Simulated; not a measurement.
# F2H2NOTa: single points with varied inputs

Aim: run F2H2NOTa under a spread of inputs, and see what each costs and gives.

Computed with an electronic-structure code, Gaussian basis. Level: the settings change from run to run.

**1. The relaxed structure**

An earlier PBE0-D4 in a triple-zeta def2 set relaxation fixed the geometry. Ta takes a core potential in def2 sets; no spin-orbit term is included.

SMILES `[NH2][Ta](=[O])([F])[F]`, 7 atoms, charge 0, spin multiplicity 1.

Atoms are counted from 1 here; the program's logs count them from 0.

Bond lengths: N1–Ta2 1.960 Å, N1–H6 1.009 Å, N1–H7 1.011 Å, Ta2–O3 1.712 Å, Ta2–F4 1.883 Å, Ta2–F5 1.883 Å. Angles: Ta2–N1–H6 124.6°, Ta2–N1–H7 124.8°, H6–N1–H7 110.6°, N1–Ta2–O3 104.1°, N1–Ta2–F4 110.7°, N1–Ta2–F5 110.7°, O3–Ta2–F4 110.3°, O3–Ta2–F5 110.3°, F4–Ta2–F5 110.5°.

Geometry (Å):

```
atom    x (Å)    y (Å)    z (Å)
  N1  -0.8832   0.6052   0.5240
 Ta2   0.5645  -0.3983  -0.3366
  O3   0.2280  -2.0317   0.0510
  F4   0.5304  -0.1499  -2.2033
  F5   2.2368   0.1083   0.3663
  H6  -1.6288   0.1884   1.0611
  H7  -0.9867   1.6100   0.4918
```

**2. r2SCAN/ANO-RCC-VTZP**

This run has D3(BJ) dispersion, high accuracy.

The input, in.yaml:

```yaml
crystal:
  periodic: [false, false, false]
  atoms:
    - {symbol: N, position_ang: [-0.883191, 0.605158, 0.524020]}
    - {symbol: Ta, position_ang: [0.564495, -0.398260, -0.336620]}
    - {symbol: O, position_ang: [0.227984, -2.031659, 0.050951]}
    - {symbol: F, position_ang: [0.530437, -0.149877, -2.203312]}
    - {symbol: F, position_ang: [2.236846, 0.108263, 0.366253]}
    - {symbol: H, position_ang: [-1.628759, 0.188392, 1.061093]}
    - {symbol: H, position_ang: [-0.986712, 1.609985, 0.491815]}
basis:
  gaussian: {orbitals: ANO-RCC-VTZP}
hamiltonian: {xc: {name: r2SCAN}, dispersion: d3bj}
accuracy: high
```

Command:

```sh
$ dft run in.yaml --threads 4 --pin off --events-out ev --progress --plain --max-ram 10444MiB
```

Output:

```text
Warning: the engine holds no damping parameters fitted to this dispersion correction and functional, so the run takes those fitted to r2scan beside the three-body term, which d3bj leaves out (hamiltonian.dispersion, under Limitations)
Functional definition: r2SCAN
  name "r2SCAN"
  cite "Furness, Kaplan, Ning, Perdew & Sun, J. Phys. Chem. Lett. 11, 8208 (2020) doi:10.1021/acs.jpclett.0c02405"
  cite "Furness, Kaplan, Ning, Perdew & Sun, J. Phys. Chem. Lett. 11, 9248 (2020) doi:10.1021/acs.jpclett.0c03077"
  parent r2scan
  parameter k0 = 0.174
  parameter k1 = 0.065
  parameter a1 = 4.9479
  exchange = r2scan_x(k0 = k0, k1 = k1, a1 = a1)
  correlation = r2scan_c
4822 factors; integrals over basis functions are off by at most 5.6e-9 eV
mean field evaluation 1: about -433687.6913 eV, gradient 1.2e2 eV
mean field evaluation 2: about -433412.9751 eV, gradient 4.1e2 eV
mean field evaluation 4: about -433705.0630 eV, gradient 5.3e1 eV
mean field evaluation 8: about -433709.3025 eV, gradient 2.0e0 eV
mean field evaluation 16: about -433709.3155 eV, gradient 3.9e-4 eV
mean field -433709.31546350 eV, -15938.5233645508 hartree, gradient 2.5e-8 eV, S^2 0.000000; 0 other end points of the search recorded, 0 dependent functions left out
reference -433709.31546587 eV, -15938.5233646382 hartree; 54, 54 occupied and 198, 198 virtual orbitals, 4822 factors
Total energy: -433709.34754377 eV, -15938.5245434793 hartree
Relativity: scalar
```

It took 2.7 min on 4 threads of Arm Neoverse V1, shared host; peak memory 2.2 GiB.

**3. revPBE/x2c-TZVPPall**

Changes to in.yaml since step 2:

```diff
@@ -11,4 +11,4 @@
 basis:
-  gaussian: {orbitals: ANO-RCC-VTZP}
-hamiltonian: {xc: {name: r2SCAN}, dispersion: d3bj}
-accuracy: high
+  gaussian: {orbitals: x2c-TZVPPall}
+hamiltonian: {xc: {name: revPBE}}
+output: {forces: true}
```

Launched as before.

Output (excerpt; [...] marks lines left out):

```text
Functional definition: revPBE
  name "revPBE"
  cite "Zhang & Yang, Phys. Rev. Lett. 80, 890 (1998) doi:10.1103/PhysRevLett.80.890"
  cite "Perdew, Burke & Ernzerhof, Phys. Rev. Lett. 77, 3865 (1996) doi:10.1103/PhysRevLett.77.3865"
[...]
1558 factors; their error is unknown
[...]
mean field -433723.60774822 eV, -15939.0485963268 hartree, gradient 5.1e-5 eV, S^2 0.000000; 0 other end points of the search recorded, 0 dependent functions left out
[...]
reference -433723.60783073 eV, -15939.0485993588 hartree; 54, 54 occupied and 195, 195 virtual orbitals, 1558 factors
Total energy: -433723.60783073 eV, -15939.0485993588 hartree
Relativity: scalar
Atom 0 at    -0.883191     0.605158     0.524020 Å, force     0.105395    -0.104241    -0.059548 eV/Å
Atom 1 at     0.564495    -0.398260    -0.336620 Å, force     0.043794     0.693836    -0.098998 eV/Å
Atom 2 at     0.227984    -2.031659     0.050951 Å, force    -0.180786    -0.943508     0.214874 eV/Å
Atom 3 at     0.530437    -0.149877    -2.203312 Å, force    -0.006690     0.032539    -0.397176 eV/Å
Atom 4 at     2.236846     0.108263     0.366253 Å, force     0.358167     0.087717     0.151907 eV/Å
Atom 5 at    -1.628759     0.188392     1.061093 Å, force    -0.271961    -0.114453     0.192088 eV/Å
Atom 6 at    -0.986712     1.609985     0.491815 Å, force    -0.047920     0.348111    -0.003146 eV/Å
Dipole moment:    -0.367477     0.613720     0.182404 e Å
```

Wall time 4.7 s (4 threads of Arm Neoverse V1, shared host); peak memory 0.46 GiB.

Largest force 0.984 eV/Å, dipole 3.55 D.

**4. wB97/x2c-TZVPPall**

This run has finite nuclei.

Changes to in.yaml since step 3:

```diff
@@ -11,4 +11,4 @@
 basis:
-  gaussian: {orbitals: x2c-TZVPPall}
-hamiltonian: {xc: {name: revPBE}}
+  gaussian: {orbitals: x2c-TZVPPall, nuclear_model: gaussian}
+hamiltonian: {xc: {name: wB97}}
 output: {forces: true}
```

The command is unchanged.

Output (excerpt; [...] marks lines left out):

```text
Functional definition: wB97
  name "wB97"
  cite "Chai & Head-Gordon, J. Chem. Phys. 128, 084106 (2008) doi:10.1063/1.2834918"
  cite "Becke, J. Chem. Phys. 107, 8554 (1997) doi:10.1063/1.475007"
[...]
  # The coefficients of nought are those of the uniform gas.
[...]
      + integral(e_c_pw_opposite_spin*poly(b97_u_opposite, 1, cos1, cos2, cos3, cos4))
1558 factors; their error is unknown
337 factors; integrals over basis functions are off by at most 2.8e-4 eV
[...]
mean field -433717.04378556 eV, -15938.8073751481 hartree, gradient 4.3e-5 eV, S^2 0.000000; 0 other end points of the search recorded, 0 dependent functions left out
[...]
reference -433717.04376758 eV, -15938.8073744876 hartree; 54, 54 occupied and 195, 195 virtual orbitals, 1558 factors
Total energy: -433717.04376758 eV, -15938.8073744876 hartree
Relativity: scalar
Atom 0 at    -0.883191     0.605158     0.524020 Å, force     0.142472    -0.002345    -0.094392 eV/Å
Atom 1 at     0.564495    -0.398260    -0.336620 Å, force    -0.311754    -0.459127     0.252974 eV/Å
Atom 2 at     0.227984    -2.031659     0.050951 Å, force     0.137699     0.446958    -0.136324 eV/Å
Atom 3 at     0.530437    -0.149877    -2.203312 Å, force     0.033504     0.024235     0.030629 eV/Å
Atom 4 at     2.236846     0.108263     0.366253 Å, force    -0.016866     0.016598    -0.045559 eV/Å
Atom 5 at    -1.628759     0.188392     1.061093 Å, force     0.028563     0.021061    -0.021137 eV/Å
Atom 6 at    -0.986712     1.609985     0.491815 Å, force    -0.013618    -0.047381     0.013809 eV/Å
Dipole moment:    -0.362264     0.666031     0.173685 e Å
```

Wall time 12 s (4 threads of Arm Neoverse V1, shared host); peak memory 0.66 GiB.

Largest force 0.610 eV/Å, dipole 3.74 D.

**5. rPW86-PBE/x2c-TZVPPall**

Set apart from the defaults: atoms shaken by 0.08 Å.

The input, in.yaml:

```yaml
crystal:
  periodic: [false, false, false]
  atoms:
    - {symbol: N, position_ang: [-0.858861, 0.559050, 0.519142]}
    - {symbol: Ta, position_ang: [0.567390, -0.440883, -0.362465]}
    - {symbol: O, position_ang: [0.224141, -2.148468, 0.028897]}
    - {symbol: F, position_ang: [0.441442, -0.158640, -2.020382]}
    - {symbol: F, position_ang: [2.115054, -0.118398, 0.380050]}
    - {symbol: H, position_ang: [-1.611779, 0.155148, 0.939427]}
    - {symbol: H, position_ang: [-0.820904, 1.635964, 0.487104]}
basis:
  gaussian: {orbitals: x2c-TZVPPall}
hamiltonian: {xc: {name: rPW86-PBE}}
output: {forces: true}
```

The command is unchanged.

Output (excerpt; [...] marks lines left out):

```text
Functional definition: rPW86-PBE
  name "rPW86-PBE"
  cite "Murray, Lee & Langreth, J. Chem. Theory Comput. 5, 2754 (2009) doi:10.1021/ct900365q"
  cite "Perdew, Burke & Ernzerhof, Phys. Rev. Lett. 77, 3865 (1996) doi:10.1103/PhysRevLett.77.3865"
  parent pbe
[...]
1558 factors; their error is unknown
[...]
mean field -433811.06266954 eV, -15942.2625054062 hartree, gradient 4.9e-5 eV, S^2 0.000000; 0 other end points of the search recorded, 0 dependent functions left out
[...]
reference -433811.06281651 eV, -15942.2625108074 hartree; 54, 54 occupied and 195, 195 virtual orbitals, 1558 factors
Total energy: -433811.06281651 eV, -15942.2625108074 hartree
Relativity: scalar
Atom 0 at    -0.858861     0.559050     0.519142 Å, force     2.475895     3.775008    -1.381912 eV/Å
Atom 1 at     0.567390    -0.440883    -0.362465 Å, force    -4.646149    -5.053747     7.947485 eV/Å
Atom 2 at     0.224141    -2.148468     0.028897 Å, force     0.027597     1.135642    -0.609901 eV/Å
Atom 3 at     0.441442    -0.158640    -2.020382 Å, force    -0.439295     1.671268   -10.276764 eV/Å
Atom 4 at     2.115054    -0.118398     0.380050 Å, force     5.837511     1.555573     2.407172 eV/Å
Atom 5 at    -1.611779     0.155148     0.939427 Å, force    -2.672692    -0.858995     1.595034 eV/Å
Atom 6 at    -0.820904     1.635964     0.487104 Å, force    -0.582867    -2.224748     0.318886 eV/Å
Dipole moment:    -0.129626     0.843130    -0.077641 e Å
```

Run time: 10 s. Hardware: 4 threads of Arm Neoverse V1, shared host; peak memory 0.54 GiB.

Largest force 10.502 eV/Å, dipole 4.11 D.

**6. B2GP-PLYP/def2-TZVPD**

The input, in.yaml:

```yaml
crystal:
  periodic: [false, false, false]
  atoms:
    - {symbol: N, position_ang: [-0.883191, 0.605158, 0.524020]}
    - {symbol: Ta, position_ang: [0.564495, -0.398260, -0.336620]}
    - {symbol: O, position_ang: [0.227984, -2.031659, 0.050951]}
    - {symbol: F, position_ang: [0.530437, -0.149877, -2.203312]}
    - {symbol: F, position_ang: [2.236846, 0.108263, 0.366253]}
    - {symbol: H, position_ang: [-1.628759, 0.188392, 1.061093]}
    - {symbol: H, position_ang: [-0.986712, 1.609985, 0.491815]}
basis:
  gaussian: {orbitals: def2-TZVPD}
hamiltonian: {xc: {name: B2GP-PLYP}}
output: {forces: true}
```

Launched as before.

Output (excerpt; [...] marks lines left out):

```text
Functional definition: B2GP-PLYP
  name "B2GP-PLYP"
  cite "Karton, Tarnopolsky, Lamère, Schatz & Martin, J. Phys. Chem. A 112, 12868 (2008) doi:10.1021/jp801805p"
  cite "Becke, Phys. Rev. A 38, 3098 (1988) doi:10.1103/PhysRevA.38.3098"
  cite "Lee, Yang & Parr, Phys. Rev. B 37, 785 (1988) doi:10.1103/PhysRevB.37.785"
[...]
1532 factors; integrals over basis functions are off by at most 9.8e-4 eV
[...]
mean field -10540.49061817 eV, -387.3558856165 hartree, gradient 7.9e-6 eV, S^2 0.000000; 0 other end points of the search recorded, 0 dependent functions left out
4 core orbitals not correlated: weight in the atoms' cores, before any rotation towards them, 1.000 or more for the frozen orbitals, at most 0.000 for the correlated occupied ones
reference -10540.49076043 eV, -387.3558908446 hartree; 20, 20 occupied and 194, 194 virtual orbitals, 1532 factors
second order -41.78554021 eV of doubles, -0.00000000 eV of singles
[...]
Total energy: -10555.53355491 eV, -387.9087033452 hartree
Atom 0 at    -0.883191     0.605158     0.524020 Å, force    -0.252872     0.111376     0.156745 eV/Å
Atom 1 at     0.564495    -0.398260    -0.336620 Å, force     0.154482     0.738419    -0.176993 eV/Å
Atom 2 at     0.227984    -2.031659     0.050951 Å, force    -0.206588    -0.966447     0.234313 eV/Å
Atom 3 at     0.530437    -0.149877    -2.203312 Å, force    -0.006788     0.018664    -0.376094 eV/Å
Atom 4 at     2.236846     0.108263     0.366253 Å, force     0.340118     0.071128     0.145944 eV/Å
Atom 5 at    -1.628759     0.188392     1.061093 Å, force    -0.015287     0.033553     0.006731 eV/Å
Atom 6 at    -0.986712     1.609985     0.491815 Å, force    -0.013065    -0.006693     0.009353 eV/Å
Dipole moment:    -0.375854     0.585528     0.190797 e Å
```

It took 15 s on 4 threads of Arm Neoverse V1, shared host; peak memory 0.76 GiB.

Largest force 1.016 eV/Å, dipole 3.47 D.

[end of part 1 of 2]
